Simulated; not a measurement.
# SF6 (Im-3m): band structure from a Python script

Aim: a band structure, for SF6 (Im-3m), run from a script.

Computed with an electronic-structure code through its Python package. Level of theory: DFT LDA, plane waves, PAW.

## 1. The structure

The structure is cubic, space group Im-3m (No. 229). The conventional cell has a = 5.747 Å, b = 5.747 Å, c = 5.747 Å, α = 90.00°, β = 90.00°, γ = 90.00°. Around S (site symmetry m-3m) lie 6 F at 1.58 Å. F (site symmetry 4mm) has 1 S at 1.58 Å as nearest neighbours.

The script holds or builds the structure itself.

## 2. The script

bands_sf6.py

```python
import warnings

import dft as az
import numpy as np

OCCUPATIONS = "Fixed"
FUNCTIONAL = "LDA"
CUTOFF = 450
K_LENGTH = 17
EXTRA_BANDS = 10

warnings.simplefilter("ignore", az.DeckWarning)

xtal = (
    az.Lattice.of([-2.873505, 2.873505, 2.873505], [2.873505, -2.873505, 2.873505], [2.873505, 2.873505, -2.873505])
    .atom("S", [0.0, 0.0, 0.0])
    .atom("F", [0.725627, 0.725627, 0.0])
    .atom("F", [0.274373, 0.274373, 0.0])
    .atom("F", [0.0, 0.274373, 0.274373])
    .atom("F", [0.0, 0.725627, 0.725627])
    .atom("F", [0.725627, 0.0, 0.725627])
    .atom("F", [0.274373, 0.0, 0.274373])
)

path = [
    ("G", (0.0, 0.0, 0.0)),
    ("H", (0.5, -0.5, 0.5)),
    ("N", (0.0, 0.0, 0.5)),
    ("G", (0.0, 0.0, 0.0)),
    ("P", (0.25, 0.25, 0.25)),
    ("H", (0.5, -0.5, 0.5)),
]
setup = (
    xtal.calculation()
    .occupations(OCCUPATIONS)
    .functional(FUNCTIONAL)
    .basis(CUTOFF)
    .kpoints(length=K_LENGTH)
    .band_structure([point for _, point in path], intervals=4)
    .scf(extra_bands=EXTRA_BANDS)
    .band_table()
    .stress()
)
done = setup.run(threads=1, pin="off")
data = done.report

for key in ("converged", "n_iterations", "n_electrons", "n_kpoints", "n_pw", "n_symmetry_ops", "free_energy_ev", "fermi_energy_ev"):
    print(f"{key:18s} {data[key]}")

print("band  energy (eV)  occupation, at k =", data["kpoints_frac"][0])
for band, (e, occ) in enumerate(zip(data["eigenvalues_ev"][0], data["occupations"][0]), start=1):
    print(f"{band:4d} {e:12.4f} {occ:9.4f}")

print("pressure by term (GPa)")
for term, tensor in data["stress_terms_gpa"].items():
    if np.any(tensor):
        print(f"  {term:28s} {np.trace(np.array(tensor)) / 3:12.3f}")
print(f"  {'total':28s} {np.trace(np.array(data['stress_gpa'])) / 3:12.3f}")

bands = done.band_structure()
fermi = bands.fermi_energy_ev
print(f"zero of the bands: {fermi:.3f} eV, the Fermi level found on the SCF mesh")
for spin, channel in enumerate(bands.channels):
    print("channel", spin, "- computed levels within 4 eV of the Fermi level")
    for i, (label, _) in enumerate(path):
        levels = channel.eigenvalues_ev[i * 4] - fermi
        print(f"  {label:3s}", " ".join(f"{e:7.3f}" for e in levels if abs(e) < 4))
```

## 3. Launch

Command:

```console
$ python bands_sf6.py
```

Output:

```text
converged          True
n_iterations       6
n_electrons        48.0
n_kpoints          8
n_pw               2093
n_symmetry_ops     48
free_energy_ev     -5628.050403926503
fermi_energy_ev    -2.064860258234367
band  energy (eV)  occupation, at k = [0.0, 0.0, 0.0]
   1     -27.3706    2.0000
   2     -23.9745    2.0000
   3     -23.9745    2.0000
   4     -23.9745    2.0000
   5     -22.6684    2.0000
   6     -22.6684    2.0000
   7     -12.6780    2.0000
   8      -8.3279    2.0000
   9      -8.3279    2.0000
  10      -8.3279    2.0000
  11      -5.7571    2.0000
  12      -5.7571    2.0000
  13      -5.7571    2.0000
  14      -5.6092    2.0000
  15      -5.6092    2.0000
  16      -3.5697    2.0000
  17      -3.5697    2.0000
  18      -3.5697    2.0000
  19      -3.1973    2.0000
  20      -3.1973    2.0000
  21      -3.1973    2.0000
  22      -2.0649    2.0000
  23      -2.0649    2.0000
  24      -2.0649    2.0000
  25       4.1015    0.0000
  26       8.2149    0.0000
  27      10.0206    0.0000
  28      10.0206    0.0000
  29      10.0206    0.0000
  30      14.0509    0.0000
  31      14.0509    0.0000
  32      14.0509    0.0000
  33      14.0870    0.0000
  34      14.0870    0.0000
pressure by term (GPa)
  kinetic                          1517.518
  hartree                          1012.152
  ewald                           -1237.355
  local_pseudopotential            -719.139
  nonlocal_pseudopotential         -403.044
  augmentation                      112.913
  nlcc                              -67.474
  xc                               -217.790
  augmentation_tail                  -0.038
  scf_correction                     -0.002
  pulay_correction                    0.283
  total                              -1.976
zero of the bands: -2.065 eV, the Fermi level found on the SCF mesh
channel 0 - computed levels within 4 eV of the Fermi level
  G    -3.692  -3.692  -3.692  -3.544  -3.544  -1.505  -1.505  -1.505  -1.132  -1.132  -1.132   0.000   0.000   0.000
  H    -3.691  -3.691  -3.520  -3.520  -3.520  -1.681  -1.681  -1.681  -1.087  -1.087  -1.087  -0.058  -0.058  -0.058
  N    -3.875  -3.762  -3.462  -3.295  -2.746  -1.798  -1.321  -1.271  -1.231  -1.134  -1.115  -0.201  -0.122  -0.101
  G    -3.692  -3.692  -3.692  -3.544  -3.544  -1.505  -1.505  -1.505  -1.132  -1.132  -1.132   0.000   0.000   0.000
  P    -3.745  -3.745  -3.745  -2.745  -2.745  -1.426  -1.426  -1.426  -1.145  -1.145  -1.145  -0.190  -0.190  -0.190
  H    -3.691  -3.691  -3.520  -3.520  -3.520  -1.681  -1.681  -1.681  -1.087  -1.087  -1.087  -0.058  -0.058  -0.058
```

It took 3.8 s on 1 thread of Intel Xeon Platinum 8259CL at 2.50GHz (Skylake/Cascade Lake), shared host; peak memory 0.4 GiB.

Lines on the test bed's own set-up are left out of the output.

## 4. Size and end state of the run

From the engine's report, whether the script printed it or not:

```
                                                                  item        value
                                                     SCF cycles in all            6
                                                       k-points solved            8
                                                           plane waves         2093
                                                                 bands           34
                                                     valence electrons           48
                                                      free energy (eV)  -5628.05040
                                                      Fermi level (eV)       -2.065
lowest empty less highest filled level on the mesh, by band count (eV)        6.166
                              pressure (GPa; positive when compressed)        -1.98
```

## 5. Bands along the path

The run's results hold a band table, bands.tsv.

bands.tsv at the labelled points (eV, zero at the valence-band top; the bands nearest the gap):

| point | band 21 | band 22 | band 23 | band 24 | band 25 | band 26 | band 27 | band 28 |
| --- | --- | --- | --- | --- | --- | --- | --- | --- |
| Γ | -1.13 | 0.00 | 0.00 | 0.00 | 6.17 | 10.28 | 12.09 | 12.09 |
| H | -1.09 | -0.06 | -0.06 | -0.06 | 6.71 | 11.94 | 11.94 | 11.94 |
| N | -1.11 | -0.20 | -0.12 | -0.10 | 7.17 | 10.96 | 11.26 | 12.15 |
| Γ | -1.13 | 0.00 | 0.00 | 0.00 | 6.17 | 10.28 | 12.09 | 12.09 |
| P | -1.15 | -0.19 | -0.19 | -0.19 | 7.52 | 11.13 | 11.13 | 11.13 |
| H | -1.09 | -0.06 | -0.06 | -0.06 | 6.71 | 11.94 | 11.94 | 11.94 |

Highest filled and lowest empty level along the path:

```
distance (1/Å)  highest filled (eV)  lowest empty (eV)
          0.00                 0.00               6.17
          1.09                -0.06               6.71
          1.87                -0.10               7.17
          2.64                 0.00               6.17
          3.59                -0.19               7.52
          4.53                -0.06               6.71
```

## 6. Again, from the shell

Run from a file, the same calculation prints its log.

input.yaml

```yaml
crystal:
  lattice:
    - [-2.873505, 2.873505, 2.873505]
    - [2.873505, -2.873505, 2.873505]
    - [2.873505, 2.873505, -2.873505]
  atoms:
    - { symbol: S, position: [0.0, 0.0, 0.0] }
    - { symbol: F, position: [0.725627, 0.725627, 0.0] }
    - { symbol: F, position: [0.274373, 0.274373, 0.0] }
    - { symbol: F, position: [0.0, 0.274373, 0.274373] }
    - { symbol: F, position: [0.0, 0.725627, 0.725627] }
    - { symbol: F, position: [0.725627, 0.0, 0.725627] }
    - { symbol: F, position: [0.274373, 0.0, 0.274373] }
basis:
  ecutwfc: 450.0
kpoints:
  mp_grid: { grid: [4, 4, 4] }
  band_path:
    path:
      - [0.0, 0.0, 0.0]
      - [0.5, -0.5, 0.5]
      - [0.0, 0.0, 0.5]
      - [0.0, 0.0, 0.0]
      - [0.25, 0.25, 0.25]
      - [0.5, -0.5, 0.5]
    npoints: 4
hamiltonian:
  xc: lda
scf:
  n_extra_bands: 10
  occupations: { method: fixed }
output:
  stress: true
  eigenvalues: true
```

Command:

```console
$ dft run input.yaml --threads 1 --pin off --max-ram 3072MiB --backend cpu --events-out ev --progress --plain --runs-dir out
```

Output:

```text
Warning: RAYON_NUM_THREADS=1 ignored (pool sized by the plan → 1); use --threads N
scf.n_extra_bands = 10 over 24 filled bands (N_el = 48.0): the run solves 34 bands
Engine: dft, x86_64-unknown-linux-gnu
Pseudopotentials: kind: paw
Pseudopotential: S, paw, valence charge 6, recommended cutoff 420 eV (normal), S.paw
Pseudopotential: F, paw, valence charge 7, recommended cutoff 420 eV (normal), F.paw
Functional definition: SPW92
  exchange = slater_x
  correlation = pw_c
Crystal: 7 atoms, lattice volume = 94.906 Å³
Basis set: ecut = 450 eV, 2093 PW (Γ)
Bands: 34, of which v1, the nominal top of the filled ones, is band 24 counted from 1 (23 counted from 0)
Symmetry: 48 space group operations
Space group: Im-3m (ITA 229), of the structure as read, at distance tolerance 4.6e-5 Å
k-points: 8 of 64
Non-local potential: S, projectors of the file, l = 0: 2, l = 1: 2, l = 2: 2
Non-local potential: F, projectors of the file, l = 0: 2, l = 1: 2, l = 2: 1
PAW form: soft (Blöchl's): semilocal exchange-correlation on the pseudo side does not see the compensation charge
PAW frozen core: S, regenerated for the run's functional, and the local potential with it (the file was generated under x = pbe(κ = 0.804, μ = 0.2195149727645171), c = pbe(β = 0.06672455060314922))
PAW frozen core: F, regenerated for the run's functional, and the local potential with it (the file was generated under x = pbe(κ = 0.804, μ = 0.2195149727645171), c = pbe(β = 0.06672455060314922))
PAW one-centre angular grid: S, 110 points (default); XC on 64 Gauss nodes
PAW one-centre angular grid: F, 110 points (default); XC on 64 Gauss nodes
Initial density: superposition of atomic densities (neutral atoms: chi_scale 0, normalization atom), corrected by the library's trained network
Initial wavefunctions: pseudopotential atomic-orbital guess
Functional: x = slater, c = lda
SCF iter   1: F=—  HF=-5628.090846 eV  |F-HF|=—  |Δ(HF+E_count)|=         —  Δρ=1.53e-2  dr2=1.32e-1  ethr=1.77e-3  ⟨swp⟩=5.1  Hψ=1203  notcnv=0  defer=59
preconditioner: auto → Resta (q_TF=auto, 2.435 Å⁻¹)  ε∞=2.6  [insulator: Δε(μ)=6.097 eV  Ē_g=20.644 eV  n_scr=18 (ndim 8)  ℏωp=26.4 eV  f_vac=0.316  ε∞_Penn≈2.6]
SCF iter   2: F=—  HF=-5628.051897 eV  |F-HF|=—  |Δ(HF+E_count)|=   3.89e-2  Δρ=3.87e-3  dr2=6.51e-3  ethr=2.76e-4  ⟨swp⟩=2.4  Hψ=496  notcnv=0  defer=59
SCF iter   3: F=—  HF=-5628.050709 eV  |F-HF|=—  |Δ(HF+E_count)|=   1.19e-3  Δρ=1.94e-3  dr2=1.63e-3  ethr=1.36e-5  ⟨swp⟩=3.0  Hψ=376  notcnv=0  defer=61
SCF iter   4: F=—  HF=-5628.050403 eV  |F-HF|=—  |Δ(HF+E_count)|=   3.07e-4  Δρ=1.97e-4  dr2=2.01e-5  ethr=3.39e-6  ⟨swp⟩=2.8  Hψ=436  notcnv=0  defer=60
SCF iter   5: F=—  HF=-5628.050403 eV  |F-HF|=—  |Δ(HF+E_count)|=   3.19e-7  Δρ=4.06e-5  dr2=1.22e-6  ethr=4.19e-8  ⟨swp⟩=1.5  Hψ=278  notcnv=0  defer=36
SCF iter   6: F=-5628.050404 eV  HF=-5628.050404 eV  |F-HF|=2.75e-8  |Δ(HF+E_count)|=   8.80e-7  Δρ=5.37e-6  dr2=2.38e-8  ethr=2.08e-10  ⟨swp⟩=12.1  Hψ=1548  notcnv=0
SCF 1 converged in 6 iterations: F = -5628.050404 eV  dr2 = 2.38e-8
NSCF: frozen V_eff on 21 k-points
SCF converged after 6 iterations
Free energy (F): -5628.050404 eV
Harris-Foulkes:  -5628.050404 eV  (|F-HF|=2.75e-8)
Internal energy: -5628.050404 eV  (E = F + TS)
E sigma→0 (E₀):  -5628.050404 eV
Fermi energy:    -2.064860 eV
--- Per-component energies (eV) ---
  E_band       = -474.670338
  E_kinetic    = 1348.374694
  E_local      = -4802.004769  (includes V_loc(G=0)·N_el)
  E_nonlocal   = 480.777287
  E_hartree    = 1798.673986
  E_xc         = -561.470820
  E_vxc        = -690.480849  (∫ρ·V_xc dr)
  E_paw        = -1694.367050  (= ΣΔE_a)
  E_vpaw       = -408.694154  (= ΣTr[D̂ρ^β])
  E_aug_tail   = 0.011532  (compensation charges beyond the density's cutoff)
  E_ewald      = -2198.877971
  E_core_change = 0.832708  (= ΣΔE_core)
  E_smearing   = -0.000000  (= −TS)
  E_closure    = 0.000000  (closes the sum)
  Σ components = -5628.050404   (vs F -5628.050404, Δ=0.00e0)
--- Stress (GPa, compression-positive) ---
       -1.976048      -0.000000      -0.000000
        0.000000      -1.976048      -0.000000
       -0.000000      -0.000000      -1.976048
  P = ⅓ Tr σ = -1.9760 GPa (-19.760 kbar)
--- Band table (eV; the first three rows and the last of 8) ---
  k-point 0: bands = ["-27.3706", "-23.9745", "-23.9745", "-23.9745", "-22.6684", "-22.6684", "-12.6780", "-8.3279", "-8.3279", "-8.3279", "-5.7571", "-5.7571", "-5.7571", "-5.6092", "-5.6092", "-3.5697", "-3.5697", "-3.5697", "-3.1973", "-3.1973", "-3.1973", "-2.0649", "-2.0649", "-2.0649", "4.1015", "8.2149", "10.0206", "10.0206", "10.0206", "14.0509", "14.0509", "14.0509", "14.0870", "14.0870"]
  k-point 1: bands = ["-27.3482", "-24.0290", "-24.0077", "-23.9772", "-22.6599", "-22.6213", "-12.4860", "-8.6127", "-8.6044", "-8.3213", "-5.8536", "-5.8007", "-5.6466", "-5.4820", "-5.1967", "-3.5405", "-3.4767", "-3.3874", "-3.3616", "-3.2620", "-3.2464", "-2.1556", "-2.1179", "-2.1155", "4.5896", "8.5988", "9.5959", "9.8008", "10.0507", "12.2679", "13.0997", "13.5523", "14.1557", "14.2963"]
  k-point 2: bands = ["-27.3254", "-24.0831", "-24.0389", "-23.9799", "-22.6522", "-22.5761", "-12.2714", "-8.8884", "-8.8474", "-8.3145", "-5.9400", "-5.8271", "-5.5273", "-5.3596", "-4.8104", "-3.8633", "-3.3857", "-3.3358", "-3.2956", "-3.1992", "-3.1798", "-2.2662", "-2.1867", "-2.1662", "5.1085", "8.8940", "9.1923", "10.0802", "10.1212", "10.7042", "12.6755", "13.0741", "14.1652", "14.4692"]
  k-point 7: bands = ["-27.3267", "-23.9856", "-23.9856", "-23.9856", "-22.7112", "-22.7112", "-12.4655", "-8.3223", "-8.3223", "-8.3223", "-5.7557", "-5.7557", "-5.5851", "-5.5851", "-5.5851", "-3.7455", "-3.7455", "-3.7455", "-3.1518", "-3.1518", "-3.1518", "-2.1230", "-2.1230", "-2.1230", "4.6496", "9.8787", "9.8787", "9.8787", "11.5643", "11.5643", "11.6568", "11.6568", "11.6568", "14.1043"]
```

Wall time 3.6 s (1 thread of Intel Xeon Platinum 8259CL at 2.50GHz (Skylake/Cascade Lake), shared host); peak memory 0.35 GiB.

Script and command line differ by 0.000 meV in the energy.

## 7. What came out

| quantity | value |
| --- | --- |
| free energy | -5628.0504 eV (-804.0072 eV/atom) |
| pressure | -1.98 GPa |
| gap on the path | 6.17 eV, direct |
| valence top / conduction bottom | at Γ / at Γ |

What this shows: Along this path the gap is 6.17 eV and direct, from the valence top at Γ to the conduction bottom at Γ. Semilocal functionals usually give gaps below the measured ones. The pressure of -2.0 GPa means that the cell would shrink if relaxed at this level. What to keep in mind:
- An absolute Fermi energy rests on an arbitrary zero of the periodic potential and has no direct meaning.
- Pressure is positive in compression.
- The structure comes from a database of computed cells and needn't be a stable or known phase.
- Gaps and levels are Kohn-Sham values on a finite set of k-points.
